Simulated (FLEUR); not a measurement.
# YbNi2: band structure with LDA (Wigner correlation)

The system is YbNi2.

```
CELL_PARAMETERS angstrom
0.00000 3.54950 3.54950
3.54950 0.00000 3.54950
3.54950 3.54950 0.00000
ATOMIC_POSITIONS crystal
Yb 0.75000 0.75000 0.75000
Yb 0.50000 0.50000 0.50000
Ni 0.12500 0.62500 0.12500
Ni 0.12500 0.12500 0.62500
Ni 0.62500 0.12500 0.12500
Ni 0.12500 0.12500 0.12500
```

- Program: FLEUR MaX-R8.1 (patched build s14)
- Task: band structure
- Functional: LDA (Wigner correlation)
- Potentials or basis: all-electron
- Basis: FLAPW
- Kmax: 3.91 1/bohr
- k mesh: 7 × 7 × 7
- Occupations: fermi-dirac, width 0.05 eV
- Spin: collinear spin, ferromagnetic start
- Starting moments: [1.001, 1.001, 1.0, 1.0, 1.0, 1.0] μB
- Gmax: 12.1 1/bohr
- Muffin-tin radii: Yb 2.66, Ni 2.2 bohr
- lmax: Yb 11, Ni 9
- Local orbitals a species: Yb 5, Ni 5
- Max iterations: 60
- Mixing factor: 0.05
- Mixer: Anderson
- Mixer history: 15
- Density convergence: 1e-05 me/bohr^3

```yaml
Band_gap_along_the_path: none (metal or under the smearing width)
Net_moment: 0.00 μB per cell
Valence_electrons_inside_the_program's_atomic_spheres: Yb 22.32; Ni 16.84 (radii Yb 2.66, Ni 2.2 bohr)
```

Levels at the corners of the path, in eV from the Fermi level:
Spin up:
```
point  band 57  band 58  band 59  band 60  band 61  band 62  band 63  band 64
    Γ    -0.18    -0.18     0.12     0.12     0.12     0.49     0.49     0.49
    X    -0.26    -0.26    -0.21    -0.21     0.35     0.35     1.72     1.72
    W    -0.22    -0.22    -0.20    -0.20     0.13     0.13     2.26     2.26
    K    -0.23    -0.22    -0.22    -0.21    -0.04     0.75     1.54     2.47
    Γ    -0.18    -0.18     0.12     0.12     0.12     0.49     0.49     0.49
    L    -0.23    -0.18    -0.18     0.12     1.16     1.51     1.51     1.68
    U    -0.23    -0.22    -0.22    -0.21    -0.04     0.75     1.54     2.47
    W    -0.22    -0.22    -0.20    -0.20     0.13     0.13     2.26     2.26
    L    -0.23    -0.18    -0.18     0.12     1.16     1.51     1.51     1.68
    K    -0.23    -0.22    -0.22    -0.21    -0.04     0.75     1.54     2.47
    U    -0.23    -0.22    -0.22    -0.21    -0.04     0.75     1.54     2.47
    X    -0.26    -0.26    -0.21    -0.21     0.35     0.35     1.72     1.72
```
Spin down:
```
point  band 58  band 59  band 60  band 61  band 62  band 63
    Γ    -0.18     0.12     0.12     0.12     0.49     0.49
    X    -0.26    -0.21    -0.21     0.35     0.35     1.72
    W    -0.22    -0.20    -0.20     0.13     0.13     2.26
    K    -0.22    -0.22    -0.21    -0.04     0.75     1.54
    Γ    -0.18     0.12     0.12     0.12     0.49     0.49
    L    -0.18    -0.18     0.12     1.16     1.51     1.51
    U    -0.22    -0.22    -0.21    -0.04     0.75     1.54
    W    -0.22    -0.20    -0.20     0.13     0.13     2.26
    L    -0.18    -0.18     0.12     1.16     1.51     1.51
    K    -0.22    -0.22    -0.21    -0.04     0.75     1.54
    U    -0.22    -0.22    -0.21    -0.04     0.75     1.54
    X    -0.26    -0.21    -0.21     0.35     0.35     1.72
```

Core levels (eV from the Fermi level):
```
atom                                                                                                                                                                                                         levels
1 Yb  1s1/2 -61111.3, 2s1/2 -10346.4, 2p1/2 -9871.0, 2p3/2 -8825.1, 3s1/2 -2329.8, 3p1/2 -2119.8, 3p3/2 -1897.9, 4s1/2 -455.8, 3d3/2 -1539.4, 3d5/2 -1490.8, 4p1/2 -370.9, 4p3/2 -320.4, 4d3/2 -180.4, 4d5/2 -171.2
2 Yb  1s1/2 -61111.3, 2s1/2 -10346.4, 2p1/2 -9871.0, 2p3/2 -8825.1, 3s1/2 -2329.8, 3p1/2 -2119.8, 3p3/2 -1897.9, 4s1/2 -455.8, 3d3/2 -1539.4, 3d5/2 -1490.8, 4p1/2 -370.9, 4p3/2 -320.4, 4d3/2 -180.4, 4d5/2 -171.2
3 Ni                                                                                                                                                        1s1/2 -8184.0, 2s1/2 -970.8, 2p1/2 -846.8, 2p3/2 -829.3
4 Ni                                                                                                                                                        1s1/2 -8184.0, 2s1/2 -970.8, 2p1/2 -846.8, 2p3/2 -829.3
5 Ni                                                                                                                                                        1s1/2 -8184.0, 2s1/2 -970.8, 2p1/2 -846.8, 2p3/2 -829.3
6 Ni                                                                                                                                                        1s1/2 -8184.0, 2s1/2 -970.8, 2p1/2 -846.8, 2p3/2 -829.3
```

Run time: 5.1 min on 1 thread of Intel(R) Xeon(R) 6975P-C (Granite Rapids), on a shared host, peak memory 0.11 GiB.

Caveat: spin-orbit coupling is left out, which moves the levels of the heavy elements; without U or exact exchange the f levels are misplaced, which can shift volumes. The state reached can hang on the start; a lower one may exist.
